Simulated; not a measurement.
**H₂Se (singlet): one geometry, many settings at angle H2–Se1–H3 = 68.0°**

What do other methods and options give for H₂Se (singlet) at this geometry, and how long do they take?

Program: an electronic-structure code, Gaussian basis. Level of theory: the settings change from run to run. These are calculated values, not measurements.

14 further runs of the same task are left out: 10 that didn't finish, 4 set aside as unsound or not needed.

## Step 1: The system

The geometry derives from a PBE0/def2-TZVP stationary point (not a proven minimum). One angle is set to the value named; bond lengths are kept. No spin-orbit coupling is included. The filled d shell of Se may be among the frozen orbitals whatever the setting's name suggests; the logs give the count.

3 atoms, charge 0, spin multiplicity 1.

Atoms are counted from 1 here; the program's logs count them from 0.

Bond lengths: Se1–H2 1.467 Å, Se1–H3 1.467 Å. Angles: H2–Se1–H3 68.0°.

## Step 2: CCSDT on RHF/cc-pVDZ

Input file in.yaml:

```yaml
crystal:
  periodic: [false, false, false]
  atoms:
    - {symbol: Se, position_ang: [0.000000, -0.030273, 0.000000]}
    - {symbol: H, position_ang: [0.000000, 1.185778, -0.820232]}
    - {symbol: H, position_ang: [0.000000, 1.185773, 0.820239]}
basis:
  gaussian: {orbitals: cc-pVDZ}
magnetization: {spin_polarized: false}
correlation: {method: ccsdt, electrons: outside_noble_gas}
scf: {omitted_lower_state_checks: [cluster_reference]}
```

Command:

```console
> dft run in.yaml --threads 1 --pin off --events-out ev --progress --plain --max-ram 2393MiB
```

Output:

```text
Functional definition: HF
  name "HF"
  cite "Fock, Z. Phys. 61, 126 (1930) doi:10.1007/BF01340294"
  parent pbe
  exchange = exact_x
  correlation = 0
these checks for a lower state are left out or cut short: cluster_reference
725 factors; integrals over basis functions are off by at most 2.1e-7 eV
mean field evaluation 1: about -65332.7780 eV, gradient 9.7e0 eV
mean field evaluation 2: about -65332.7846 eV, gradient 9.7e0 eV
mean field evaluation 4: about -65333.2388 eV, gradient 1.0e0 eV
mean field evaluation 8: about -65333.2465 eV, gradient 4.6e-4 eV
mean field -65333.24654079 eV, -2400.9525259088 hartree, gradient 3.0e-6 eV, S^2 0.000000; 0 other end points of the search recorded, 0 dependent functions left out
14 core orbitals not correlated: weight in the atoms' cores, before any rotation towards them, 1.000 or more for the frozen orbitals, at most 0.000 for the correlated occupied ones
reference -65333.24654079 eV, -2400.9525259088 hartree; 4, 4 occupied and 19, 19 virtual orbitals, 725 factors
second order -3.59707818 eV of doubles, -0.00000000 eV of singles
cycle   1  -4.02627969 eV  change   -4.3e-1 eV  update   5.3e-2
cycle   2  -4.26455792 eV  change   -2.4e-1 eV  update   2.1e-2
cycle   3  -4.28190506 eV  change   -1.7e-2 eV  update   6.0e-3
cycle   4  -4.28064649 eV  change    1.3e-3 eV  update   1.9e-3
cycle   5  -4.28056223 eV  change    8.4e-5 eV  update   5.3e-4
cycle   6  -4.28045708 eV  change    1.1e-4 eV  update   1.9e-4
cycle   7  -4.28045176 eV  change    5.3e-6 eV  update   5.1e-5
cycle   8  -4.28048336 eV  change   -3.2e-5 eV  update   1.4e-5
cycle   9  -4.28047261 eV  change    1.1e-5 eV  update   4.1e-6
cycle  10  -4.28047223 eV  change    3.9e-7 eV  update   1.0e-6
cycle  11  -4.28047274 eV  change   -5.2e-7 eV  update   3.5e-7
Total energy: -65337.52701353 eV, -2401.1098303807 hartree
Checks for a lower state left out: cluster_reference
```

Wall time 0.84 s (1 thread of AMD EPYC 7B13, shared host).

From the report: correlation -4.2805 eV; T1 0.008; largest double amplitude 0.08.

## Step 3: CISD/def2-mTZVP

Input file in.yaml:

```yaml
crystal:
  periodic: [false, false, false]
  atoms:
    - {symbol: Se, position_ang: [0.000000, -0.030273, 0.000000]}
    - {symbol: H, position_ang: [0.000000, 1.185778, -0.820232]}
    - {symbol: H, position_ang: [0.000000, 1.185773, 0.820239]}
basis:
  gaussian: {orbitals: def2-mTZVP, fitting: {mean_field: def2-universal-jkfit}}
correlation: {active_space: {ras: {orbitals: [4, 0, 24], electrons: 8, max_holes: 2, max_particles: 2}, fixed_orbitals: true}}
accuracy: high
output: {forces: true}
```

The command is unchanged.

Output (excerpt; [...] marks lines left out):

```text
Functional definition: HF
  name "HF"
  cite "Fock, Z. Phys. 61, 126 (1930) doi:10.1007/BF01340294"
  parent pbe
[...]
302 factors; integrals over basis functions are off by at most 5.2e-1 eV
[...]
mean field -65333.76904334 eV, -2400.9717275234 hartree, gradient 8.0e-9 eV, S^2 0.000000; 0 other end points of the search recorded, 0 dependent functions left out
reference -65333.76904334 eV, -2400.9717275234 hartree; 18, 18 occupied and 24, 24 virtual orbitals, 302 factors
state -65337.57322024 eV, -2401.1115284459 hartree
[...]
Total energy: -65337.57322024 eV, -2401.1115284459 hartree
Atom 0 at     0.000000    -0.030273     0.000000 Å, force     0.000000     0.607967     0.000002 eV/Å
Atom 1 at     0.000000     1.185778    -0.820232 Å, force    -0.000000    -0.303979    -1.609850 eV/Å
Atom 2 at     0.000000     1.185773     0.820239 Å, force     0.000000    -0.303988     1.609848 eV/Å
Dipole moment:     0.000000     0.196999     0.000001 e Å
```

It took 0.69 s on 1 thread of AMD EPYC 7B13, shared host.

From the report: 3,389 determinants.

## Step 4: HF/6-31G

Input file in.yaml:

```yaml
crystal:
  periodic: [false, false, false]
  atoms:
    - {symbol: Se, position_ang: [0.000000, -0.030273, 0.000000]}
    - {symbol: H, position_ang: [0.000000, 1.185778, -0.820232]}
    - {symbol: H, position_ang: [0.000000, 1.185773, 0.820239]}
basis:
  gaussian: {orbitals: 6-31G, fitting: {mean_field: def2-universal-jkfit}}
magnetization: {spin_polarized: true, initial_magnetization: 0}
hamiltonian: {xc: hf}
output: {orbitals: {seedname: orbitals}}
```

Launched as before.

Output:

```text
Functional definition: HF
  name "HF"
  cite "Fock, Z. Phys. 61, 126 (1930) doi:10.1007/BF01340294"
  parent pbe
  exchange = exact_x
  correlation = 0
302 factors; integrals over basis functions are off by at most 6.5e-2 eV
mean field evaluation 1: about -65323.1276 eV, gradient 8.1e0 eV
mean field evaluation 2: about -65323.7037 eV, gradient 2.3e0 eV
mean field evaluation 4: about -65323.7338 eV, gradient 2.2e-1 eV
mean field -65323.73448986 eV, -2400.6029644848 hartree, gradient 1.6e-5 eV, S^2 0.000000; 0 other end points of the search recorded, 0 dependent functions left out
reference -65323.73448986 eV, -2400.6029644848 hartree; 18, 18 occupied and 15, 15 virtual orbitals, 302 factors
Total energy: -65323.73448986 eV, -2400.6029644848 hartree
```

It took 0.15 s on 1 thread of AMD EPYC 7B13, shared host.

From the report: ⟨S²⟩ of the determinant 0.000 (pure singlet: 0.00).

## Step 5: CCSDT on RHF/cc-pVDZ

Input file in.yaml:

```yaml
crystal:
  periodic: [false, false, false]
  atoms:
    - {symbol: Se, position_ang: [0.000000, -0.030273, 0.000000]}
    - {symbol: H, position_ang: [0.000000, 1.185778, -0.820232]}
    - {symbol: H, position_ang: [0.000000, 1.185773, 0.820239]}
basis:
  gaussian: {orbitals: cc-pVDZ}
magnetization: {spin_polarized: false}
correlation: {method: ccsdt, electrons: outside_noble_gas}
scf: {lower_state_search: off}
output: {forces: true}
```

Same command.

Output (excerpt; [...] marks lines left out):

```text
Functional definition: HF
  name "HF"
  cite "Fock, Z. Phys. 61, 126 (1930) doi:10.1007/BF01340294"
  parent pbe
[...]
725 factors; integrals over basis functions are off by at most 2.1e-7 eV
[...]
mean field -65333.24654079 eV, -2400.9525259088 hartree, gradient 3.0e-6 eV, S^2 0.000000; 0 other end points of the search recorded, 0 dependent functions left out
14 core orbitals not correlated: weight in the atoms' cores, before any rotation towards them, 1.000 or more for the frozen orbitals, at most 0.000 for the correlated occupied ones
reference -65333.24654079 eV, -2400.9525259088 hartree; 4, 4 occupied and 19, 19 virtual orbitals, 725 factors
second order -3.59707818 eV of doubles, -0.00000000 eV of singles
cycle   1  -4.02627970 eV  change   -4.3e-1 eV  update   5.3e-2
[...]
cycle  11  -4.28047276 eV  change   -5.3e-7 eV  update   3.5e-7
[...]
Total energy: -65337.52701354 eV, -2401.1098303812 hartree
Atom 0 at     0.000000    -0.030273     0.000000 Å, force     0.000000     0.618611     0.000002 eV/Å
Atom 1 at     0.000000     1.185778    -0.820232 Å, force    -0.000000    -0.309302    -1.339940 eV/Å
Atom 2 at     0.000000     1.185773     0.820239 Å, force    -0.000000    -0.309310     1.339938 eV/Å
Dipole moment:    -0.000000     0.163740     0.000000 e Å
Checks for a lower state left out: starts, cluster_reference, orbital_swaps, neighbouring_geometries, increment
```

Run time: 1.9 s. Hardware: 1 thread of AMD EPYC 7B13, shared host.

From the report: correlation -4.2805 eV; T1 0.008; largest double amplitude 0.08.

## Step 6: HF/aug-cc-pVDZ

Input file in.yaml:

```yaml
crystal:
  periodic: [false, false, false]
  atoms:
    - {symbol: Se, position_ang: [0.000000, -0.030273, 0.000000]}
    - {symbol: H, position_ang: [0.000000, 1.185778, -0.820232]}
    - {symbol: H, position_ang: [0.000000, 1.185773, 0.820239]}
basis:
  gaussian: {orbitals: aug-cc-pVDZ}
magnetization: {spin_polarized: true, initial_magnetization: 0}
hamiltonian: {xc: hf}
output: {orbitals: {seedname: orbitals}}
```

Same command.

Output:

```text
Functional definition: HF
  name "HF"
  cite "Fock, Z. Phys. 61, 126 (1930) doi:10.1007/BF01340294"
  parent pbe
  exchange = exact_x
  correlation = 0
576 factors; integrals over basis functions are off by at most 1.8e-3 eV
mean field evaluation 1: about -65332.9072 eV, gradient 6.5e0 eV
mean field evaluation 2: about -65332.9074 eV, gradient 6.5e0 eV
mean field evaluation 4: about -65333.3334 eV, gradient 7.9e-1 eV
mean field evaluation 8: about -65333.3429 eV, gradient 6.6e-4 eV
mean field -65333.34290979 eV, -2400.9560674044 hartree, gradient 1.1e-5 eV, S^2 0.000000; 0 other end points of the search recorded, 0 dependent functions left out
reference -65333.34290979 eV, -2400.9560674044 hartree; 18, 18 occupied and 36, 36 virtual orbitals, 576 factors
Total energy: -65333.34290979 eV, -2400.9560674044 hartree
```

It took 0.66 s on 1 thread of AMD EPYC 7B13, shared host.

From the report: ⟨S²⟩ of the determinant 0.000 (pure singlet: 0.00).

## Step 7: CCSDT(Q)/B on RHF/cc-pVDZ

Input file in.yaml:

```yaml
crystal:
  periodic: [false, false, false]
  atoms:
    - {symbol: Se, position_ang: [0.000000, -0.030273, 0.000000]}
    - {symbol: H, position_ang: [0.000000, 1.185778, -0.820232]}
    - {symbol: H, position_ang: [0.000000, 1.185773, 0.820239]}
basis:
  gaussian: {orbitals: cc-pVDZ}
magnetization: {spin_polarized: false}
correlation: {method: ccsdt_q_b, electrons: outside_noble_gas}
output: {forces: true}
```

The command is unchanged.

Output (excerpt; [...] marks lines left out):

```text
Functional definition: HF
  name "HF"
  cite "Fock, Z. Phys. 61, 126 (1930) doi:10.1007/BF01340294"
  parent pbe
[...]
725 factors; integrals over basis functions are off by at most 2.1e-7 eV
[...]
mean field -65333.24654079 eV, -2400.9525259088 hartree, gradient 3.0e-6 eV, S^2 0.000000; 0 other end points of the search recorded, 0 dependent functions left out
14 core orbitals not correlated: weight in the atoms' cores, before any rotation towards them, 1.000 or more for the frozen orbitals, at most 0.000 for the correlated occupied ones
reference -65333.24654079 eV, -2400.9525259088 hartree; 4, 4 occupied and 19, 19 virtual orbitals, 725 factors
second order -3.59707818 eV of doubles, -0.00000000 eV of singles
cycle   1  -4.02627970 eV  change   -4.3e-1 eV  update   5.3e-2
[...]
cycle  11  -4.28047276 eV  change   -5.3e-7 eV  update   3.5e-7
perturbative correction -0.00609940 eV, -0.0002241488 hartree
[...]
Total energy: -65337.53311294 eV, -2401.1100545300 hartree
Atom 0 at     0.000000    -0.030273     0.000000 Å, force    -0.000000     0.609514     0.000002 eV/Å
Atom 1 at     0.000000     1.185778    -0.820232 Å, force     0.000000    -0.304753    -1.339744 eV/Å
Atom 2 at     0.000000     1.185773     0.820239 Å, force     0.000000    -0.304761     1.339742 eV/Å
Dipole moment:     0.000000     0.163906     0.000000 e Å
```

It took 6.5 s on 1 thread of AMD EPYC 7B13, shared host.

From the report: correlation -4.2866 eV; T1 0.008; largest double amplitude 0.08.

## Step 8: The runs in one table

Where basis and cores are those of an earlier FCI/cc-pVDZ run (-65337.5340 eV), and the state is the same kind, the miss against it is given.

```
                    level         correlated  functions  energy (eV)  from FCI (meV)    time
     CCSDT on RHF/cc-pVDZ  outside noble gas         37  -65337.5270             7.0  0.84 s
          CISD/def2-mTZVP  outside noble gas         42  -65337.5732                  0.69 s
                 HF/6-31G                            33  -65323.7345                  0.15 s
     CCSDT on RHF/cc-pVDZ  outside noble gas         37  -65337.5270             7.0   1.9 s
           HF/aug-cc-pVDZ                            54  -65333.3429                  0.66 s
CCSDT(Q)/B on RHF/cc-pVDZ  outside noble gas         37  -65337.5331             0.9   6.5 s
```

## Step 9: What came out

```
quantity                             value
    runs                                 6
quickest                  HF/6-31G, 0.15 s
 slowest  CCSDT(Q)/B on RHF/cc-pVDZ, 6.5 s
```

**Reading.** Total energies in different bases, with other cores or another treatment of relativity can't be set against each other. CCSDT(Q)/B on RHF/cc-pVDZ took 43 times as long as HF/6-31G; the jobs differ in more than the method. Among the correlated runs with a miss given, it spans +1 to +7 meV.
